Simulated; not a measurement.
# Ti2C: scans of the energy surface, part 2 of 2

The task, for Ti2C: compute the harmonic modes and trace the energy along mode 4.

DFT PBEsol, scalar-relativistic, plane waves, PAW. The steps go on from the part before.

### 8 Point x = 0.075 Å

File input.yaml:

```yaml
crystal:
  lattice:
    - [1.5264035952, -2.6438085797, 0.0]
    - [3.0528071904, 0.0, 0.0]
    - [1.5264035952, -0.8812695266, 9.5454858771]
  atoms:
    - { symbol: Ti, position: [0.8770909947, 0.9016585469, 0.368727016] }
    - { symbol: Ti, position: [0.3770909947, 0.3525234425, 0.868727016] }
    - { symbol: Ti, position: [0.6229090053, 0.6474765575, 0.131272984] }
    - { symbol: Ti, position: [0.1229090053, 0.0983414531, 0.631272984] }
    - { symbol: C, position: [0.75, 0.72563623, 0.75] }
    - { symbol: C, position: [0.25, 0.27436377, 0.25] }
basis:
  ecutwfc: 420
kpoints:
  mp_grid: { grid: [18, 18, 18] }
hamiltonian:
  xc: pbesol
scf:
  occupations: { method: gaussian, width: 0.15 }
output:
  forces: true
  stress: true
  eigenvalues: true
```

The run is started by

```bash
dft run input.yaml --threads 2 --pin off --max-ram 5120MiB --backend cpu --events-out ev --progress --plain --runs-dir out
```

Output, cut to the lines that bear on the results:

```text
Warning: RAYON_NUM_THREADS=2 ignored (pool sized by the plan → 2); use --threads N
[...]
Pseudopotentials: kind: paw
Pseudopotential: Ti, paw, valence charge 12, recommended cutoff 420 eV (normal), Ti.paw
Pseudopotential: C, paw, valence charge 4, recommended cutoff 420 eV (normal), C.paw
Functional definition: PBEsol
[...]
Crystal: 6 atoms, lattice volume = 77.042 Å³
Basis set: ecut = 420 eV, 1483 PW (Γ), exchange–correlation on 48×48×144 points (8 copies of the dense FFT grid, shifted against one another)
Bands: 34, of which v1, the nominal top of the filled ones, is band 28 counted from 1 (27 counted from 0)
Symmetry: 4 space group operations
Space group: C2/c (ITA 15), of the structure as read, at distance tolerance 4.3e-5 Å
k-points: 1550 of 5832
[...]
SCF iter   1: F=—  HF=-10393.231329 eV  |F-HF|=—  |Δ(HF+E_count)|=         —  Δρ=8.77e-3  dr2=4.78e-2  ethr=1.77e-3  ⟨swp⟩=4.4  Hψ=204066  notcnv=0
[...]
SCF iter   7: F=-10393.213512 eV  HF=-10393.213512 eV  |F-HF|=3.13e-8  |Δ(HF+E_count)|=   1.03e-7  Δρ=7.84e-6  dr2=5.36e-8  ethr=1.79e-10  ⟨swp⟩=6.2  Hψ=203910  notcnv=0
[...]
SCF converged after 7 iterations
Free energy (F): -10393.213512 eV
[...]
E sigma→0 (E₀):  -10393.191983 eV
Entropy (-TS):   -0.043059 eV (-7.177 meV/atom)
Fermi energy:    13.576806 eV
[...]
--- Forces (eV/Å), atoms counted from 1 ---
  atom   1  Ti    -0.09693174     0.01056027    -0.01413647
  atom   2  Ti     0.09693174     0.01056027    -0.01413647
  atom   3  Ti    -0.09693174    -0.01056027     0.01413647
  atom   4  Ti     0.09693174    -0.01056027     0.01413647
  atom   5  C      0.02259327    -0.00000000     0.00000000
  atom   6  C     -0.02259327     0.00000000    -0.00000000
[...]
--- Stress (GPa, compression-positive) ---
        0.039264       0.000000      -0.000000
        0.000000      -0.036686      -0.058170
       -0.000000      -0.058170       0.239468
  P = ⅓ Tr σ = 0.0807 GPa (0.807 kbar)
--- Band table (eV; the first three rows and the last of 1550) ---
[...]
```

Wall time 84 s (2 threads of Intel Xeon at 2.70GHz, shared host); peak memory 2.7 GiB.

### 9 x = 0.263 Å

File input.yaml:

```yaml
crystal:
  lattice:
    - [1.5264035952, -2.6438085797, 0.0]
    - [3.0528071904, 0.0, 0.0]
    - [1.5264035952, -0.8812695266, 9.5454858771]
  atoms:
    - { symbol: Ti, position: [0.8770909947, 0.9630774274, 0.368727016] }
    - { symbol: Ti, position: [0.3770909947, 0.291104562, 0.868727016] }
    - { symbol: Ti, position: [0.6229090053, 0.708895438, 0.131272984] }
    - { symbol: Ti, position: [0.1229090053, 0.0369225726, 0.631272984] }
    - { symbol: C, position: [0.75, 0.6647268049, 0.75] }
    - { symbol: C, position: [0.25, 0.3352731951, 0.25] }
basis:
  ecutwfc: 420
kpoints:
  mp_grid: { grid: [18, 18, 18] }
hamiltonian:
  xc: pbesol
scf:
  occupations: { method: gaussian, width: 0.15 }
output:
  forces: true
  stress: true
  eigenvalues: true
```

The run is started by

```bash
dft run input.yaml --threads 2 --pin off --max-ram 5120MiB --backend cpu --events-out ev --progress --plain --runs-dir out
```

Output, cut to the lines that bear on the results:

```text
[...]
SCF converged after 7 iterations
Free energy (F): -10393.056316 eV
[...]
E sigma→0 (E₀):  -10393.028790 eV
Entropy (-TS):   -0.055052 eV (-9.175 meV/atom)
Fermi energy:    13.463407 eV
[...]
--- Forces (eV/Å), atoms counted from 1 ---
  atom   1  Ti    -0.27445611     0.12161352    -0.16053739
  atom   2  Ti     0.27445611     0.12161352    -0.16053739
  atom   3  Ti    -0.27445611    -0.12161352     0.16053739
  atom   4  Ti     0.27445611    -0.12161352     0.16053739
  atom   5  C      0.01945321    -0.00000000     0.00000000
  atom   6  C     -0.01945321     0.00000000    -0.00000000
[...]
--- Stress (GPa, compression-positive) ---
        0.111945       0.000000      -0.000000
        0.000000      -0.807305      -0.558774
       -0.000000      -0.558774       2.415581
  P = ⅓ Tr σ = 0.5734 GPa (5.734 kbar)
--- Band table (eV; the first three rows and the last of 1550) ---
[...]
```

It took 86 s on 2 threads of Intel Xeon at 2.70GHz, shared host; peak memory 2.6 GiB.

### 10 Point x = 0.188 Å

File input.yaml:

```yaml
crystal:
  lattice:
    - [1.5264035952, -2.6438085797, 0.0]
    - [3.0528071904, 0.0, 0.0]
    - [1.5264035952, -0.8812695266, 9.5454858771]
  atoms:
    - { symbol: Ti, position: [0.8770909947, 0.9385098752, 0.368727016] }
    - { symbol: Ti, position: [0.3770909947, 0.3156721142, 0.868727016] }
    - { symbol: Ti, position: [0.6229090053, 0.6843278858, 0.131272984] }
    - { symbol: Ti, position: [0.1229090053, 0.0614901248, 0.631272984] }
    - { symbol: C, position: [0.75, 0.6890905749, 0.75] }
    - { symbol: C, position: [0.25, 0.3109094251, 0.25] }
basis:
  ecutwfc: 420
kpoints:
  mp_grid: { grid: [18, 18, 18] }
hamiltonian:
  xc: pbesol
scf:
  occupations: { method: gaussian, width: 0.15 }
output:
  forces: true
  stress: true
  eigenvalues: true
```

The run is started by

```bash
dft run input.yaml --threads 2 --pin off --max-ram 5120MiB --backend cpu --events-out ev --progress --plain --runs-dir out
```

Output, cut to the lines that bear on the results:

```text
[...]
SCF converged after 7 iterations
Free energy (F): -10393.134477 eV
[...]
E sigma→0 (E₀):  -10393.108343 eV
Entropy (-TS):   -0.052268 eV (-8.711 meV/atom)
Fermi energy:    13.516413 eV
[...]
--- Forces (eV/Å), atoms counted from 1 ---
  atom   1  Ti    -0.21711436     0.06351644    -0.08748652
  atom   2  Ti     0.21711436     0.06351644    -0.08748652
  atom   3  Ti    -0.21711436    -0.06351644     0.08748652
  atom   4  Ti     0.21711436    -0.06351644     0.08748652
  atom   5  C      0.03230867    -0.00000000     0.00000000
  atom   6  C     -0.03230867     0.00000000    -0.00000000
[...]
--- Stress (GPa, compression-positive) ---
        0.134038       0.000000      -0.000000
        0.000000      -0.396800      -0.296529
       -0.000000      -0.296529       1.310826
  P = ⅓ Tr σ = 0.3494 GPa (3.494 kbar)
--- Band table (eV; the first three rows and the last of 1550) ---
[...]
```

Wall time 88 s (2 threads of Intel Xeon at 2.70GHz, shared host); peak memory 2.6 GiB.

### 11 At x = 0.113 Å

File input.yaml:

```yaml
crystal:
  lattice:
    - [1.5264035952, -2.6438085797, 0.0]
    - [3.0528071904, 0.0, 0.0]
    - [1.5264035952, -0.8812695266, 9.5454858771]
  atoms:
    - { symbol: Ti, position: [0.8770909947, 0.913942323, 0.368727016] }
    - { symbol: Ti, position: [0.3770909947, 0.3402396664, 0.868727016] }
    - { symbol: Ti, position: [0.6229090053, 0.6597603336, 0.131272984] }
    - { symbol: Ti, position: [0.1229090053, 0.086057677, 0.631272984] }
    - { symbol: C, position: [0.75, 0.713454345, 0.75] }
    - { symbol: C, position: [0.25, 0.286545655, 0.25] }
basis:
  ecutwfc: 420
kpoints:
  mp_grid: { grid: [18, 18, 18] }
hamiltonian:
  xc: pbesol
scf:
  occupations: { method: gaussian, width: 0.15 }
output:
  forces: true
  stress: true
  eigenvalues: true
  write_density: true
  write_potential: true
  elf: true
  volumetric_format: npy
```

The run is started by

```bash
dft run input.yaml --threads 2 --pin off --max-ram 5120MiB --backend cpu --events-out ev --progress --plain --runs-dir out
```

Output, cut to the lines that bear on the results:

```text
Warning: RAYON_NUM_THREADS=2 ignored (pool sized by the plan → 2); use --threads N
[...]
[... 4 set-up lines as earlier in the session ...]
[...]
Crystal: 6 atoms, lattice volume = 77.042 Å³
Basis set: ecut = 420 eV, 1483 PW (Γ), exchange–correlation on 48×48×144 points (8 copies of the dense FFT grid, shifted against one another)
Bands: 34, of which v1, the nominal top of the filled ones, is band 28 counted from 1 (27 counted from 0)
[... 2 set-up lines as earlier in the session ...]
k-points: 1550 of 5832
[...]
SCF iter   1: F=—  HF=-10393.210481 eV  |F-HF|=—  |Δ(HF+E_count)|=         —  Δρ=8.61e-3  dr2=4.53e-2  ethr=1.77e-3  ⟨swp⟩=4.4  Hψ=204043  notcnv=0
[...]
SCF iter   7: F=-10393.193602 eV  HF=-10393.193602 eV  |F-HF|=2.88e-8  |Δ(HF+E_count)|=   9.31e-8  Δρ=7.50e-6  dr2=4.88e-8  ethr=1.79e-10  ⟨swp⟩=10.2  Hψ=327149  notcnv=0
[...]
SCF converged after 7 iterations
Free energy (F): -10393.193602 eV
[...]
E sigma→0 (E₀):  -10393.170713 eV
Entropy (-TS):   -0.045777 eV (-7.630 meV/atom)
Fermi energy:    13.561853 eV
[...]
--- Forces (eV/Å), atoms counted from 1 ---
  atom   1  Ti    -0.14147667     0.02344569    -0.03251194
  atom   2  Ti     0.14147667     0.02344569    -0.03251194
  atom   3  Ti    -0.14147667    -0.02344569     0.03251194
  atom   4  Ti     0.14147667    -0.02344569     0.03251194
  atom   5  C      0.03008127    -0.00000000     0.00000000
  atom   6  C     -0.03008127     0.00000000    -0.00000000
[...]
--- Stress (GPa, compression-positive) ---
        0.064831       0.000000      -0.000000
        0.000000      -0.115887      -0.122266
       -0.000000      -0.122266       0.497022
  P = ⅓ Tr σ = 0.1487 GPa (1.487 kbar)
--- Band table (eV; the first three rows and the last of 1550) ---
[...]
```

It took 1.8 min on 2 threads of Intel Xeon at 2.70GHz, shared host; peak memory 2.6 GiB.

The maps below are laid out on this run's own conventional cell (a, b, c = 5.288, 3.053, 9.707 Å).

Density in a lattice plane of the grid's cell (edges 5.29 and 9.71 Å, at 0.037 of the third edge), which holds Ti and C.

Values in e/Å³, 12 rows by 6 columns:
```
0.13 0.17 0.17 0.59 4.50 0.21
0.17 0.45 0.59 1.81 5.05 0.22
0.28 1.39 1.40 0.28 0.28 0.28
1.82 0.59 0.45 0.17 0.22 5.05
0.59 0.17 0.17 0.13 0.21 4.50
0.15 0.17 0.15 0.14 0.14 0.16
0.69 5.37 0.22 0.13 0.16 0.17
2.22 5.96 0.21 0.17 0.46 0.63
0.29 0.26 0.26 0.29 1.50 1.50
0.17 0.21 5.96 2.22 0.63 0.46
0.13 0.22 5.37 0.69 0.17 0.16
0.14 0.15 0.16 0.15 0.16 0.14
```
Columns run along the first of these edges and rows up along the second, over one cell in 6 and 12 even steps from the bottom left corner. Atoms in the plane (fractional): Ti at (0.12, 0.37), Ti at (0.38, 0.13), C at (0.75, 0.25).

ELF in the same plane.

Ten even steps from ' ' (0.11) to '@' (0.80):
```
##++----==++::  ::==::  ::**
::....::====  ==##++%%::  ::
....--**%%**  **++--##    ::
--++@@@@%%@@--..++++....----
..##@@----@@##..    ::::    
..--@@%%@@@@++------....++++
++  **%%**--....::    ##--++
==  ====::..  ::::  ::%%++##
  ::++==----++##**::  ::==::
::..    ::**@@@@@@**::    ..
  ::==--  ..**##**====++++::
++**--%%--  ----..::--++==  
**--..##..  ::::::++##%%**  
::**++..  ::::--**@@%%##@@--
..    ....    ..%%@@    @@%%
--::::  ..++**::--@@%%%%@@##
::::  ..##..--**  **%%##++::
----  --%%::**++  ==++--::..
##**..  --==::  ::++++====**
@@@@**::    ..::..    ::**@@
```
Columns run along the first of these edges and rows up along the second, over one cell in 14 and 20 even steps from the bottom left corner. Atoms in the plane (fractional): Ti at (0.12, 0.37), Ti at (0.38, 0.13), C at (0.75, 0.25).

Both are smooth fields of the valence electrons: close to the nuclei they are not physical.

Outside the cores ELF peaks at 0.80 between the atoms, 2.1 Å from Ti; 0.80 in the shell around C, 0.7 Å from C.

### 12 Results of the scan

Collected from the runs (energy zero: the undisturbed cell):

```
 x (Å)  ΔE (meV/cell)  force along the mode (eV/Å)  pressure (GPa)
-0.300          217.6                        1.205             0.7
-0.150           63.0                        0.793             0.2
 0.000            0.0                        0.000             0.0
 0.075           16.5                       -0.432             0.1
 0.113           36.4                       -0.626             0.1
 0.188           95.5                       -0.932             0.3
 0.225          132.7                       -1.046             0.5
 0.263          173.7                       -1.137             0.6
```

Not run, since symmetry makes them alike: 0.300 repeats -0.300, -0.225 repeats 0.225, 0.150 repeats -0.150, -0.075 repeats 0.075. Energy, pressure and gap are the same there.

### 13 Outcome

This closing draws on all 2 parts.

| quantity | value |
| --- | --- |
| modes | 18 from 0 to 655 cm⁻¹ |
| harmonic wavenumber of the mode (frozen normal mode) | 87 cm⁻¹ |
| the same from the force at an amplitude of 0.075 Å (frozen normal mode) | 85 cm⁻¹ |

Normal modes: no mode of this cell is imaginary beyond 10 cm⁻¹; other wave vectors were not probed. Frozen normal mode: the force at the smallest amplitude gives 85 cm⁻¹ against 87 cm⁻¹ from the phonon run, so the curve is close to a parabola there. The undisturbed cell stays the lowest of the sampled points.
